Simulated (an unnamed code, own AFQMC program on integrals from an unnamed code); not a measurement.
**NiGe+ (sextet): quantum Monte Carlo beside coupled cluster, def2-TZVP**

How near does AFQMC come to the top of the ladder for NiGe+ (sextet)?

The runs use the unnamed code, Gaussian basis, and an in-house AFQMC program on its integrals; all values are calculated; def2-TZVP, frozen cores.

Plan: PBE (unrestricted); r2SCAN (unrestricted); PBE0 (unrestricted); B3LYP (unrestricted); CCSD(T) on UHF; wB97M-V (unrestricted); B2PLYP (unrestricted); CCSDT(Q) on UHF; CCSD(T) on UHF; CCSD(T) on UHF; Phaseless AFQMC, CISD trial on UHF; Phaseless AFQMC, single-determinant trial on UHF.

1 further run of the same task is left out (it didn't finish).

**1. What is computed**

The geometry is a PBE0/def2-TZVP stationary point (not a proven minimum) of the parent state, kept for this charge and spin. No spin-orbit coupling is included. The filled d shell of Ge may be among the frozen orbitals whatever the setting's name suggests; the logs give the count.

2 atoms, charge 1, spin multiplicity 6.

Atoms are counted from 1 here; the program's logs count them from 0.

Bond lengths: Ni1–Ge2 2.357 Å.

**2. PBE (unrestricted)**

File in.yaml:

```yaml
crystal:
  periodic: [false, false, false]
  atoms:
    - {symbol: Ni, position_ang: [0.000000, 0.000000, 0.000000]}
    - {symbol: Ge, position_ang: [0.000000, 0.000000, 2.356800]}
basis:
  gaussian: {orbitals: def2-TZVP}
total_charge: 1
magnetization: {spin_polarized: true, initial_magnetization: 5}
hamiltonian: {xc: {name: PBE}}
output: {orbitals: {seedname: orbitals}}
```

Command:

```console
$ dft run in.yaml --threads 1 --pin off --events-out ev --progress --plain --max-ram 5632MiB --backend cpu
```

Log:

```text
Functional definition: PBE
  name "PBE"
  cite "Perdew, Burke & Ernzerhof, Phys. Rev. Lett. 77, 3865 (1996) doi:10.1103/PhysRevLett.77.3865"
  parent pbe
  parameter kappa = 0.804
  parameter beta = 0.06672455060314922
  exchange = pbe_x(kappa = kappa, mu = beta*pi^2/3)
  correlation = pbe_c(beta = beta)
805 factors; their error is unknown
mean field evaluation 1: about -97497.3560 eV, gradient 1.4e2 eV
mean field evaluation 2: about -96596.0870 eV, gradient 3.9e2 eV
mean field evaluation 4: about -97345.2973 eV, gradient 2.0e2 eV
mean field evaluation 8: about -97534.7036 eV, gradient 8.7e-1 eV
mean field evaluation 16: about -97534.6904 eV, gradient 1.4e-5 eV
mean field evaluation 32: about -97534.6914 eV, gradient 6.2e-2 eV
mean field evaluation 64: about -97533.7476 eV, gradient 1.2e-1 eV
mean field evaluation 96: about -97534.4700 eV, gradient 6.8e-1 eV
mean field evaluation 128: about -97534.5733 eV, gradient 1.1e0 eV
mean field evaluation 160: about -97534.3757 eV, gradient 1.5e0 eV
mean field -97534.69039863 eV, -3584.3337607620 hartree, gradient 2.0e-6 eV, S^2 8.752289; 13 other end points of the search recorded, 0 dependent functions left out
reference -97534.69043949 eV, -3584.3337622637 hartree; 32, 27 occupied and 61, 66 virtual orbitals, 805 factors
Total energy: -97534.69043949 eV, -3584.3337622637 hartree
```

Wall time 27 s (1 thread of AMD EPYC 7R13 (Zen 3), shared host); peak memory 1.6 GiB.

From the report: ⟨S²⟩ of the determinant 8.752 (pure sextet: 8.75).

**3. r2SCAN (unrestricted)**

Edit in.yaml of step 2 so:

```diff
@@ -9,3 +9,2 @@
 magnetization: {spin_polarized: true, initial_magnetization: 5}
-hamiltonian: {xc: {name: PBE}}
-output: {orbitals: {seedname: orbitals}}
+hamiltonian: {xc: {name: r2SCAN}}
```

Same command.

Log (excerpt; [...] marks lines left out):

```text
Functional definition: r2SCAN
  name "r2SCAN"
  cite "Furness, Kaplan, Ning, Perdew & Sun, J. Phys. Chem. Lett. 11, 8208 (2020) doi:10.1021/acs.jpclett.0c02405"
  cite "Furness, Kaplan, Ning, Perdew & Sun, J. Phys. Chem. Lett. 11, 9248 (2020) doi:10.1021/acs.jpclett.0c03077"
  parent r2scan
[...]
805 factors; their error is unknown
[...]
mean field -97549.53265510 eV, -3584.8792036269 hartree, gradient 1.4e-6 eV, S^2 8.760254; 6 other end points of the search recorded, 0 dependent functions left out
reference -97549.53266988 eV, -3584.8792041700 hartree; 32, 27 occupied and 61, 66 virtual orbitals, 805 factors
Total energy: -97549.53266988 eV, -3584.8792041700 hartree
```

Run time: 20 s. Hardware: 1 thread of AMD EPYC 7R13 (Zen 3), shared host; peak memory 1.6 GiB.

From the report: ⟨S²⟩ of the determinant 8.760 (pure sextet: 8.75).

**4. PBE0 (unrestricted)**

Edit in.yaml of step 3 so:

```diff
@@ -9,2 +9,3 @@
 magnetization: {spin_polarized: true, initial_magnetization: 5}
-hamiltonian: {xc: {name: r2SCAN}}
+hamiltonian: {xc: {name: PBE0}}
+output: {orbitals: {seedname: orbitals}}
```

Same command.

Log (excerpt; [...] marks lines left out):

```text
Functional definition: PBE0
  name "PBE0"
  cite "Adamo & Barone, J. Chem. Phys. 110, 6158 (1999) doi:10.1063/1.478522"
  cite "Perdew, Burke & Ernzerhof, Phys. Rev. Lett. 77, 3865 (1996) doi:10.1103/PhysRevLett.77.3865"
  parent pbe
[...]
761 factors; integrals over basis functions are off by at most 1.1e-3 eV
[...]
mean field -97536.64039313 eV, -3584.4054217380 hartree, gradient 2.3e-6 eV, S^2 8.757281; 2 other end points of the search recorded, 0 dependent functions left out
reference -97536.64042406 eV, -3584.4054228747 hartree; 32, 27 occupied and 61, 66 virtual orbitals, 761 factors
Total energy: -97536.64042406 eV, -3584.4054228747 hartree
```

Wall time 8 s (1 thread of AMD EPYC 7R13 (Zen 3), shared host); peak memory 1.6 GiB.

From the report: ⟨S²⟩ of the determinant 8.757 (pure sextet: 8.75).

**5. B3LYP (unrestricted)**

Edit in.yaml of step 4 so:

```diff
@@ -9,3 +9,2 @@
 magnetization: {spin_polarized: true, initial_magnetization: 5}
-hamiltonian: {xc: {name: PBE0}}
-output: {orbitals: {seedname: orbitals}}
+hamiltonian: {xc: {name: B3LYP}}
```

Launched as before.

Log (excerpt; [...] marks lines left out):

```text
Functional definition: B3LYP
  name "B3LYP"
  cite "Stephens, Devlin, Chabalowski & Frisch, J. Phys. Chem. 98, 11623 (1994) doi:10.1021/j100096a001"
  cite "Becke, Phys. Rev. A 38, 3098 (1988) doi:10.1103/PhysRevA.38.3098"
  cite "Lee, Yang & Parr, Phys. Rev. B 37, 785 (1988) doi:10.1103/PhysRevB.37.785"
  cite "Vosko, Wilk & Nusair, Can. J. Phys. 58, 1200 (1980) doi:10.1139/p80-159"
[...]
761 factors; integrals over basis functions are off by at most 1.1e-3 eV
[...]
mean field -97552.39751945 eV, -3584.9844854497 hartree, gradient 4.1e-6 eV, S^2 8.754654; 5 other end points of the search recorded, 0 dependent functions left out
reference -97552.39771771 eV, -3584.9844927358 hartree; 32, 27 occupied and 61, 66 virtual orbitals, 761 factors
Total energy: -97552.39771771 eV, -3584.9844927358 hartree
```

It took 12 s on 1 thread of AMD EPYC 7R13 (Zen 3), shared host; peak memory 1.6 GiB.

From the report: ⟨S²⟩ of the determinant 8.755 (pure sextet: 8.75).

**6. CCSD(T) on UHF**

Edit in.yaml of step 5 so:

```diff
@@ -9,2 +9,2 @@
 magnetization: {spin_polarized: true, initial_magnetization: 5}
-hamiltonian: {xc: {name: B3LYP}}
+correlation: {method: ccsd_t, electrons: outside_noble_gas, hamiltonian_folder: ham}
```

Command:

```console
$ dft run in.yaml --threads 1 --pin off --events-out ev --progress --plain --max-ram 16896MiB --backend cuda --devices 0, --max-vram 18GiB
```

Log (excerpt; [...] marks lines left out):

```text
Functional definition: HF
  name "HF"
  cite "Fock, Z. Phys. 61, 126 (1930) doi:10.1007/BF01340294"
  parent pbe
[...]
761 factors; integrals over basis functions are off by at most 1.1e-3 eV
[...]
mean field -97468.81613633 eV, -3581.9129262738 hartree, gradient 9.5e-6 eV, S^2 8.787059; 32 other end points of the search recorded, 0 dependent functions left out
determinant -97468.81613633 eV, -3581.9129262738 hartree, with singles and doubles -97476.94929100 eV, -3582.2118141950 hartree
determinant -97468.70917470 eV, -3581.9089955062 hartree, with singles and doubles -97476.83613780 eV, -3582.2076558915 hartree
determinant -97468.25278381 eV, -3581.8922234504 hartree, with singles and doubles -97476.18611179 eV, -3582.1837678764 hartree
determinant -97468.25236221 eV, -3581.8922079569 hartree, with singles and doubles -97476.18561579 eV, -3582.1837496486 hartree
[...]
determinant -97466.20333766 eV, -3581.8169076934 hartree, with singles and doubles -97474.50448835 eV, -3582.1219693549 hartree
determinant -97468.81613633 eV, -3581.9129262738 hartree, with singles and doubles -97476.95882549 eV, -3582.2121645811 hartree
determinant -97468.70917470 eV, -3581.9089955062 hartree, with singles and doubles -97476.83652596 eV, -3582.2076701562 hartree
determinant -97468.24440532 eV, -3581.8919155465 hartree, with singles and doubles -97476.56019728 eV, -3582.1975152645 hartree
23 core orbitals not correlated: weight in the atoms' cores, before any rotation towards them, 1.000 or more for the frozen orbitals, at most 0.000 for the correlated occupied ones
reference -97468.81613633 eV, -3581.9129262738 hartree; 9, 4 occupied and 61, 66 virtual orbitals, 761 factors
second order -7.95029798 eV of doubles, -0.00000000 eV of singles
cycle   1  -8.14268915 eV  change    1.5e-8 eV  update   3.4e-6
perturbative correction -0.23515115 eV, -0.0086416452 hartree
Total energy: -97477.19397662 eV, -3582.2208062257 hartree
```

Wall time 70 s (1 × NVIDIA H100 80GB HBM3 with 1 thread of AMD EPYC 7R13 (Zen 3), shared host); peak host memory 1.6 GiB.

From the report: ⟨S²⟩ of the determinant 8.787 (pure sextet: 8.75); correlation -8.3778 eV; T1 0.026; largest double amplitude 0.05.

This run also writes the integrals to the folder ham.

**7. wB97M-V (unrestricted)**

Edit in.yaml of step 6 so:

```diff
@@ -9,2 +9,3 @@
 magnetization: {spin_polarized: true, initial_magnetization: 5}
-correlation: {method: ccsd_t, electrons: outside_noble_gas, hamiltonian_folder: ham}
+hamiltonian: {xc: {name: wB97M-V}}
+output: {orbitals: {seedname: orbitals}}
```

Command:

```console
$ dft run in.yaml --threads 1 --pin off --events-out ev --progress --plain --max-ram 5632MiB --backend cpu
```

Log (excerpt; [...] marks lines left out):

```text
Functional definition: wB97M-V
  name "wB97M-V"
  cite "Mardirossian & Head-Gordon, J. Chem. Phys. 144, 214110 (2016) doi:10.1063/1.4952647"
  cite "Becke, J. Chem. Phys. 107, 8554 (1997) doi:10.1063/1.475007"
  cite "Vydrov & Van Voorhis, J. Chem. Phys. 133, 244103 (2010) doi:10.1063/1.3521275"
  # Of w^i u^j: cxij and so on, Table III.
[...]
  gx(w, u) = 1 - cx + cx01*u + cx10*w
  gss(w, u) = css00 + css04*u^4 + css10*w + css20*w^2 + css43*w^4*u^3
  gos(w, u) = cos00 + cos10*w + (cos20 + cos21*u)*w^2 + (cos60 + cos61*u)*w^6
[...]
      + integral(e_c_pw_mod_opposite_spin*gos(b97_w_opposite, b97_u_opposite)) + vv10(b, c)
761 factors; integrals over basis functions are off by at most 1.1e-3 eV
136 factors; integrals over basis functions are off by at most 8.2e-5 eV
[...]
mean field -97544.61913444 eV, -3584.6986350731 hartree, gradient 7.6e-6 eV, S^2 8.760151; 2 other end points of the search recorded, 0 dependent functions left out
reference -97544.61917161 eV, -3584.6986364389 hartree; 32, 27 occupied and 61, 66 virtual orbitals, 761 factors
Total energy: -97544.61917161 eV, -3584.6986364389 hartree
```

Wall time 24 s (1 thread of AMD EPYC 7R13 (Zen 3), shared host); peak memory 1.6 GiB.

From the report: ⟨S²⟩ of the determinant 8.760 (pure sextet: 8.75).

**8. B2PLYP (unrestricted)**

Edit in.yaml of step 7 so:

```diff
@@ -9,3 +9,3 @@
 magnetization: {spin_polarized: true, initial_magnetization: 5}
-hamiltonian: {xc: {name: wB97M-V}}
-output: {orbitals: {seedname: orbitals}}
+hamiltonian: {xc: {name: B2PLYP}}
+correlation: {electrons: outside_noble_gas}
```

Launched as before.

Log (excerpt; [...] marks lines left out):

```text
Functional definition: B2PLYP
  name "B2PLYP"
  cite "Grimme, J. Chem. Phys. 124, 034108 (2006) doi:10.1063/1.2148954"
  cite "Becke, Phys. Rev. A 38, 3098 (1988) doi:10.1103/PhysRevA.38.3098"
  cite "Lee, Yang & Parr, Phys. Rev. B 37, 785 (1988) doi:10.1103/PhysRevB.37.785"
[...]
761 factors; integrals over basis functions are off by at most 1.1e-3 eV
[...]
mean field -97528.07130137 eV, -3584.0905134242 hartree, gradient 4.8e-6 eV, S^2 8.762723; 6 other end points of the search recorded, 0 dependent functions left out
23 core orbitals not correlated: weight in the atoms' cores, before any rotation towards them, 1.000 or more for the frozen orbitals, at most 0.000 for the correlated occupied ones
reference -97528.07142598 eV, -3584.0905180036 hartree; 9, 4 occupied and 61, 66 virtual orbitals, 761 factors
second order -9.79844221 eV of doubles, -0.00000000 eV of singles
Total energy: -97530.71700538 eV, -3584.1877412532 hartree
```

It took 18 s on 1 thread of AMD EPYC 7R13 (Zen 3), shared host; peak memory 1.6 GiB.

From the report: ⟨S²⟩ of the determinant 8.763 (pure sextet: 8.75).

**9. CCSDT(Q) on UHF**

Edit in.yaml of step 8 so:

```diff
@@ -9,3 +9,2 @@
 magnetization: {spin_polarized: true, initial_magnetization: 5}
-hamiltonian: {xc: {name: B2PLYP}}
-correlation: {electrons: outside_noble_gas}
+correlation: {method: ccsdt_q, electrons: outside_noble_gas}
```

Command:

```console
$ dft run in.yaml --threads 1 --pin off --events-out ev --progress --plain --max-ram 16896MiB --backend cuda --devices 0, --max-vram 18GiB
```

Log (excerpt; [...] marks lines left out):

```text
Functional definition: HF
  name "HF"
  cite "Fock, Z. Phys. 61, 126 (1930) doi:10.1007/BF01340294"
  parent pbe
[...]
1237 factors; integrals over basis functions are off by at most 2.0e-7 eV
[...]
mean field -97468.81617043 eV, -3581.9129275267 hartree, gradient 1.9e-6 eV, S^2 8.787059; 32 other end points of the search recorded, 0 dependent functions left out
determinant -97468.81617043 eV, -3581.9129275267 hartree, with singles and doubles -97476.94933873 eV, -3582.2118159491 hartree
determinant -97468.70920895 eV, -3581.9089967651 hartree, with singles and doubles -97476.83617241 eV, -3582.2076571635 hartree
determinant -97468.25282275 eV, -3581.8922248813 hartree, with singles and doubles -97476.18618605 eV, -3582.1837706054 hartree
determinant -97468.25240115 eV, -3581.8922093878 hartree, with singles and doubles -97476.18561091 eV, -3582.1837494692 hartree
[...]
determinant -97468.81617043 eV, -3581.9129275267 hartree, with singles and doubles -97476.95885111 eV, -3582.2121655227 hartree
determinant -97468.70920895 eV, -3581.9089967651 hartree, with singles and doubles -97476.83655195 eV, -3582.2076711114 hartree
determinant -97468.24444039 eV, -3581.8919168352 hartree, with singles and doubles -97476.56022406 eV, -3582.1975162485 hartree
23 core orbitals not correlated: weight in the atoms' cores, before any rotation towards them, 1.000 or more for the frozen orbitals, at most 0.000 for the correlated occupied ones
reference -97468.81617043 eV, -3581.9129275267 hartree; 9, 4 occupied and 61, 66 virtual orbitals, 1237 factors
second order -7.95029638 eV of doubles, -0.00000000 eV of singles
cycle   1  -7.81658757 eV  change    1.3e-1 eV  update   9.2e-2
[...]
cycle  35  -8.40676510 eV  change    1.2e-8 eV  update   1.4e-6
perturbative correction -0.01093460 eV, -0.0004018392 hartree
Total energy: -97477.23387013 eV, -3582.2222722849 hartree
```

Run time: 97 s. Hardware: 1 × NVIDIA H100 80GB HBM3 with 1 thread of AMD EPYC 7R13 (Zen 3), shared host; peak host memory 1.6 GiB.

From the report: ⟨S²⟩ of the determinant 8.787 (pure sextet: 8.75); correlation -8.4177 eV; T1 0.028; largest double amplitude 0.06.

**10. CCSD(T) on UHF**

File in.yaml:

```yaml
crystal:
  periodic: [false, false, false]
  atoms:
    - {symbol: Ni, position_ang: [0.000000, 0.000000, 0.000000]}
    - {symbol: Ge, position_ang: [0.000000, 0.000000, 2.356800]}
basis:
  gaussian: {orbitals: def2-TZVPP}
total_charge: 1
magnetization: {spin_polarized: true, initial_magnetization: 5}
correlation: {method: ccsd_t, electrons: outside_noble_gas}
```

Same command.

Log (excerpt; [...] marks lines left out):

```text
Functional definition: HF
  name "HF"
  cite "Fock, Z. Phys. 61, 126 (1930) doi:10.1007/BF01340294"
  parent pbe
[...]
777 factors; integrals over basis functions are off by at most 7.4e-4 eV
[...]
mean field -97468.90681026 eV, -3581.9162584791 hartree, gradient 6.7e-6 eV, S^2 8.786221; 32 other end points of the search recorded, 0 dependent functions left out
determinant -97468.90681026 eV, -3581.9162584791 hartree, with singles and doubles -97478.44902940 eV, -3582.2669285646 hartree
determinant -97468.80259516 eV, -3581.9124286448 hartree, with singles and doubles -97478.33193382 eV, -3582.2626253813 hartree
determinant -97468.35983040 eV, -3581.8961573402 hartree, with singles and doubles -97477.71060870 eV, -3582.2397921045 hartree
determinant -97468.35942043 eV, -3581.8961422739 hartree, with singles and doubles -97477.71003138 eV, -3582.2397708883 hartree
[...]
determinant -97465.43484778 eV, -3581.7886662112 hartree, with singles and doubles -97474.69472436 eV, -3582.1289603992 hartree
determinant -97468.90681026 eV, -3581.9162584791 hartree, with singles and doubles -97478.37760040 eV, -3582.2643035974 hartree
determinant -97468.80259516 eV, -3581.9124286448 hartree, with singles and doubles -97478.24820253 eV, -3582.2595483133 hartree
determinant -97468.34645288 eV, -3581.8956657253 hartree, with singles and doubles -97477.95331589 eV, -3582.2487114291 hartree
23 core orbitals not correlated: weight in the atoms' cores, before any rotation towards them, 1.000 or more for the frozen orbitals, at most 0.000 for the correlated occupied ones
reference -97468.90681026 eV, -3581.9162584791 hartree; 9, 4 occupied and 80, 85 virtual orbitals, 777 factors
second order -9.40310395 eV of doubles, -0.00000000 eV of singles
cycle   1  -9.47078744 eV  change    2.7e-6 eV  update   5.6e-6
perturbative correction -0.32368218 eV, -0.0118951009 hartree
Total energy: -97478.70127989 eV, -3582.2761985990 hartree
```

Run time: 68 s. Hardware: 1 × NVIDIA H100 80GB HBM3 with 1 thread of AMD EPYC 7R13 (Zen 3), shared host; peak host memory 1.6 GiB.

From the report: ⟨S²⟩ of the determinant 8.786 (pure sextet: 8.75); correlation -9.7945 eV; T1 0.027; largest double amplitude 0.05.

**11. CCSD(T) on UHF**

Edit in.yaml of step 10 so:

```diff
@@ -6,3 +6,3 @@
 basis:
-  gaussian: {orbitals: def2-TZVPP}
+  gaussian: {orbitals: "def2-QZVPP.json"}
 total_charge: 1
```

The command is unchanged.

Log (excerpt; [...] marks lines left out):

```text
Functional definition: HF
  name "HF"
  cite "Fock, Z. Phys. 61, 126 (1930) doi:10.1007/BF01340294"
  parent pbe
[...]
1299 factors; integrals over basis functions are off by at most 1.1e-3 eV
[...]
mean field -97470.94608496 eV, -3581.9912004422 hartree, gradient 3.0e-6 eV, S^2 8.786378; 27 other end points of the search recorded, 0 dependent functions left out
determinant -97470.94608496 eV, -3581.9912004422 hartree, with singles and doubles -97481.10813009 eV, -3582.3646487126 hartree
determinant -97470.84489829 eV, -3581.9874819005 hartree, with singles and doubles -97480.98715669 eV, -3582.3602030220 hartree
determinant -97470.40634592 eV, -3581.9713653984 hartree, with singles and doubles -97480.36266436 eV, -3582.3372533523 hartree
determinant -97470.38991868 eV, -3581.9707617082 hartree, with singles and doubles -97480.67650714 eV, -3582.3487868615 hartree
[...]
determinant -97467.51717226 eV, -3581.8651902246 hartree, with singles and doubles -97477.35339849 eV, -3582.2266648714 hartree
determinant -97470.94608496 eV, -3581.9912004422 hartree, with singles and doubles -97480.98894161 eV, -3582.3602686167 hartree
determinant -97470.84489829 eV, -3581.9874819005 hartree, with singles and doubles -97480.85821654 eV, -3582.3554645591 hartree
determinant -97470.38991868 eV, -3581.9707617082 hartree, with singles and doubles -97480.55698966 eV, -3582.3443946754 hartree
23 core orbitals not correlated: weight in the atoms' cores, before any rotation towards them, 1.000 or more for the frozen orbitals, at most 0.000 for the correlated occupied ones
reference -97470.94608496 eV, -3581.9912004422 hartree; 9, 4 occupied and 157, 162 virtual orbitals, 1299 factors
second order -10.04685067 eV of doubles, -0.00000000 eV of singles
cycle   1  -10.04285555 eV  change    1.1e-6 eV  update   5.1e-6
perturbative correction -0.38604105 eV, -0.0141867469 hartree
Total energy: -97481.37498157 eV, -3582.3744553235 hartree
```

Wall time 77 s (1 × NVIDIA H100 80GB HBM3 with 1 thread of AMD EPYC 7R13 (Zen 3), shared host); peak host memory 1.6 GiB.

From the report: ⟨S²⟩ of the determinant 8.786 (pure sextet: 8.75); correlation -10.4289 eV; T1 0.028; largest double amplitude 0.05.

(Part 1 of 2 ends here.)
